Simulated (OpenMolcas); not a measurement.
# Cm³⁺ among point charges: CASSCF levels and susceptibility

Aim: the splitting of the states of Cm³⁺ in the field of 6 point charges, its lowest levels with spin-orbit coupling and its magnetic susceptibility.

The numbers are computed with OpenMolcas 26.06 (state-averaged CASSCF, spin-orbit coupling by RASSI with atomic mean-field integrals), except any that are marked as measured or tabulated.

## Step 1: The system

| Quantity | Value |
| --- | --- |
| Species | Cm³⁺ (curium, Z = 96, 93 electrons) |
| Basis | ANO-RCC-VDZP [8s7p5d3f1g], 84 functions |
| Scalar Hamiltonian | DKH2, point nucleus |
| Inactive shells | 1s 2s 2p 3s 3p 3d 4s 4p 4d 4f 5s 5p 5d 6s 6p |
| Active space | 7 electrons in 7 orbitals (5f) |
| Some configurations of this space | 5f7 |
| Orbitals | optimised for the highest spin of each parity, averaged over all roots |

Outer shells as boxes (Hund's rule):

5f7
```
5f [↑ ][↑ ][↑ ][↑ ][↑ ][↑ ][↑ ]
```

The ion sits among 6 point charges of -2 e arranged as a trigonal antiprism (D3d), 2.7 Å from the ion, with a polar angle of 64.6° against the regular 54.74°.

Each step is its own input file, run in one work folder so that later steps find the files of earlier ones. Labels, J, g values, rates, χT and fits are worked out afterwards by a script from the matrices that RASSI stores. The input lists half of the charges; inversion (Group=XYZ) makes the rest.

## Step 2: GATEWAY and SEWARD: basis and integrals

File a.inp:

```
&GATEWAY
Coord
1

Cm 0.0 0.0 0.0
Basis=ANO-RCC-VDZP
Group=XYZ
NoMove
AngMom=0.0 0.0 0.0
AMFI
XField
3 Angstrom 0
0.000000 2.438763 1.158635 -2.000000
2.112031 -1.219382 1.158635 -2.000000
2.112031 1.219382 -1.158635 -2.000000
&SEWARD
```

Run with:

```
$ OMP_NUM_THREADS=1 MOLCAS_MEM=2252 MOLCAS_PROJECT=a pymolcas a.inp > a.log
```

The program printed:

```text
Basis set label: CM.ANO-RCC...8S7P5D3F1G.

      Electronic valence basis set:
      ------------------
      Associated Effective Charge  96.000000 au
      Associated Actual Charge     96.000000 au
      Nuclear Model: Point charge

      Shell  nPrim  nBasis  Cartesian Spherical Contaminant
         s      26       8        X
         p      23       7        X
         d      17       5                 X
         f      13       3                 X
         g       5       1                 X
                  Relativistic Douglas-Kroll-Hess integrals:
                    - DKH order of Hamiltonian: 2
                    - DKH order of Properties : 0
                  Atomic mean-field integrals
```

## Step 3: CASSCF: octets of odd parity, 1 root

File a.inp:

```
&RASSCF
FileOrb=start.orb
Symmetry=2
Spin=8
nActEl=7 0 0
Inactive=21 22
Ras2=0 7
CIRoot=1 1 1
SDav=1
CIMx=300
Iter=120 100
PrWF=0.3
OrbListing=Nothing
MaxOrb=0
>>> COPY $Project.JobIph JOB001
```

start.orb holds the contracted functions of the basis, ordered by shell, or the orbitals of the step before.

The program printed, shortened:

```text
[...]
      Number of active orbitals                  7
[...]
      Spin quantum number                      3.5
[...]
      Active orbitals                            0   7
[...]
      Number of CSFs                             1
      Number of root(s) required                 1
[...]
      Convergence after  9 iterations
[...]
      Natural orbitals and occupation numbers for root  1
      sym 2:   1.000000   1.000000   1.000000   1.000000   1.000000   1.000000   1.000000
::    RASSCF root number  1 Total energy: -31196.95070043
```

## Step 4: CASSCF: sextets of odd parity, 48 roots

File a.inp:

```
&RASSCF
FileOrb=start.orb
Symmetry=2
Spin=6
nActEl=7 0 0
Inactive=21 22
Ras2=0 7
CIRoot=48 48 1
SDav=48
CIMx=300
Iter=120 100
PrWF=0.3
OrbListing=Nothing
MaxOrb=0
CIOnly
>>> COPY $Project.JobIph JOB002
```

The program printed, shortened:

```text
[...]
      Number of active orbitals                  7
[...]
      Spin quantum number                      2.5
[...]
      Active orbitals                            0   7
[...]
      Number of CSFs                            48
      Number of root(s) required                48
[...]
      Natural orbitals and occupation numbers for root  1
      sym 2:   0.889006   0.969299   1.090620   1.056787   1.084265   0.963587   0.946436
      Natural orbitals and occupation numbers for root  2
      sym 2:   0.889539   0.971462   1.087749   1.053223   1.089998   0.961668   0.946361
      Natural orbitals and occupation numbers for root  3
      sym 2:   0.884977   0.984836   1.015164   1.017377   1.015164   0.984836   1.097646
::    RASSCF root number  1 Total energy: -31196.81195369
::    RASSCF root number  2 Total energy: -31196.81195369
::    RASSCF root number  3 Total energy: -31196.80910368
[...]
::    RASSCF root number 27 Total energy: -31196.73541303
::    RASSCF root number 28 Total energy: -31196.73151929
::    RASSCF root number 29 Total energy: -31196.73151929
::    RASSCF root number 30 Total energy: -31196.72915707
```

CIOnly: the orbitals of an earlier block are kept, and only the CI is solved.

## Step 5: CASSCF: quartets of odd parity, 162 roots

File a.inp:

```
&RASSCF
FileOrb=start.orb
Symmetry=2
Spin=4
nActEl=7 0 0
Inactive=21 22
Ras2=0 7
CIRoot=162 162 1
SDav=392
CIMx=300
Iter=120 100
PrWF=0.3
OrbListing=Nothing
MaxOrb=0
CIOnly
>>> COPY $Project.JobIph JOB003
```

Run with:

```
$ OMP_NUM_THREADS=1 MOLCAS_MEM=2252 MOLCAS_PROJECT=a pymolcas a.inp > a.log
```

The program printed, shortened:

```text
[...]
      Number of active orbitals                  7
[...]
      Spin quantum number                      1.5
[...]
      Active orbitals                            0   7
[...]
      Number of CSFs                           392
      Number of root(s) required               162
[...]
      Natural orbitals and occupation numbers for root  1
      sym 2:   0.971660   0.966301   1.038350   1.040595   1.038348   0.966300   0.978445
      Natural orbitals and occupation numbers for root  2
      sym 2:   0.960447   0.965119   1.060561   1.027465   1.036081   0.965007   0.985319
      Natural orbitals and occupation numbers for root  3
      sym 2:   0.958452   0.955392   1.044423   1.026679   1.052859   0.976922   0.985273
::    RASSCF root number  1 Total energy: -31196.72416242
::    RASSCF root number  2 Total energy: -31196.72415559
::    RASSCF root number  3 Total energy: -31196.72415559
[...]
::    RASSCF root number 27 Total energy: -31196.71393821
::    RASSCF root number 28 Total energy: -31196.71382589
::    RASSCF root number 29 Total energy: -31196.71382588
::    RASSCF root number 30 Total energy: -31196.71378416
```

CIOnly: the orbitals of an earlier block are kept, and only the CI is solved.

## Step 6: State interaction with spin-orbit coupling

File a.inp:

```
&RASSI
NrOfJobIphs=2 1 21
1
1 2 3 4 5 6 7 8 9 10 11 12 13 14 15 16 17 18 19 20 21
IphNames
JOB001
JOB002
EJob
SpinOrbit
DIPRint=1.0
SOCoupling=1000.0
Subsets=2
Property=9
'ANGMOM' 1 'ANGMOM' 2 'ANGMOM' 3 'MLTPL  1' 1 'MLTPL  1' 2 'MLTPL  1' 3
'AMFI' 1 'AMFI' 2 'AMFI' 3
SOProperty=3
'ANGMOM' 1 'ANGMOM' 2 'ANGMOM' 3
```

The program printed, shortened:

```text
SPIN-FREE ENERGIES:
  (Shifted by EMIN (a.u.) =     -31196.9507004304)
 SF State       Relative EMIN(au)   Rel lowest level(eV)    D:o, cm**(-1)      L_eff
     1             0.0000000000        0.0000000000              0.0000         0.0
     2             0.1387467426        3.7754912044          30451.3902         1.1
     3             0.1387467432        3.7754912187          30451.3903         1.1
     4             0.1415967495        3.8530438420          31076.8944         1.1
     5             0.1463857522        3.9833592439          32127.9590         6.0
     6             0.1463857522        3.9833592439          32127.9590         6.0
     7             0.1463952814        3.9836185466          32130.0504         6.0
     8             0.1463952822        3.9836185698          32130.0506         6.0
     9             0.1463987705        3.9837134888          32130.8162         6.0
    10             0.1466151076        3.9896003215          32178.2967         6.0
[...]
Eigenvalues of complex Hamiltonian:
   -----------------------------------
  (Shifted by EMIN (a.u.) =     -31196.9507004304)
 SO State       Relative EMIN(au)   Rel lowest level(eV)    D:o, cm**(-1)     J-value
     1            -0.0188310875        0.0000000000              0.0000         3.5
     2            -0.0188310875        0.0000000000              0.0000         3.5
     3            -0.0187771800        0.0014668983             11.8313         3.2
     4            -0.0187771800        0.0014668983             11.8313         3.2
     5            -0.0186673224        0.0044562741             35.9423         2.6
     6            -0.0186673224        0.0044562741             35.9423         2.6
     7            -0.0184973642        0.0090810743             73.2438         1.4
     8            -0.0184973642        0.0090810743             73.2438         1.4
     9             0.1182773855        3.7309116158          30091.8316         2.5
    10             0.1182773855        3.7309116158          30091.8316         2.5
    11             0.1195527787        3.7656168335          30371.7480         2.0
[...]
```

Time for these steps: 44 s (1 thread, shared host).

States without spin-orbit coupling:

```csv
state,degeneracy,E (cm-1)
8A1,1,0
```

With spin-orbit coupling:

```tsv
E (cm-1)	Degeneracy	Label	2S+1	J	abs mJ (%)	g
0.0	2	E1/2	8	3.50	1/2 (100)	1.97 7.88 7.88
11.8	2	E3/2	8	3.50	3/2 (100)	0.00 0.00 5.91
35.9	2	E1/2	8	3.50	5/2 (100)	0.00 0.00 9.85
73.2	2	E1/2	8	3.50	7/2 (100)	0.00 0.00 13.80
```

The table of states holds 1 of 14 computed; the rest, higher up, is left out. Principal g values are given for doublets only; a zero marks a field direction without first-order Zeeman splitting.

Powder χT (cm³ K/mol): 4.86 at 2 K, 5.94 at 5 K, 6.75 at 10 K, 7.23 at 20 K, 7.53 at 50 K, 7.61 at 100 K, 7.63 at 150 K, 7.64 at 200 K, 7.64 at 250 K, 7.64 at 300 K.

Stevens parameters of the J = 7/2 multiplet, 73 cm⁻¹ wide (cm⁻¹): B20 = 2.036e+00, B40 = 5.396e-04, B60 = 7.184e-08, B66 = 4.037e-06.

## Step 7: Outcome

| quantity | value |
| --- | --- |
| method | CASSCF |
| spin-free ground state | 8A1, 1-fold in its orbital part |
| lowest level | 2-fold E1/2, g = 1.97, 7.88, 7.88 |
| next level | 11.8 cm⁻¹ |
| χT at 300 K | 7.64 cm³ K/mol |
| effective moment at 300 K | 7.82 μB |

What this shows: The spin-free ground state (8A1) comes to 100 % from free-ion S terms and keeps the highest spin of the shell. The sextets, quartets rest on orbitals optimised for another spin in at least one step, which raises them against the optimised states. Not all states of the active space went into the spin-orbit step. Terms of lower spin are left out of the spin-orbit mixing, so the small splitting that they give the half-filled shell's ground term is missing or unsound. High states of lower spin are left out of the spin-orbit mixing, so the order of close 5f levels may be wrong. This is an electrostatic model: the charges have no orbitals.

Time and hardware: the OpenMolcas run behind this took 44 s of wall time on one thread (processor not recorded).
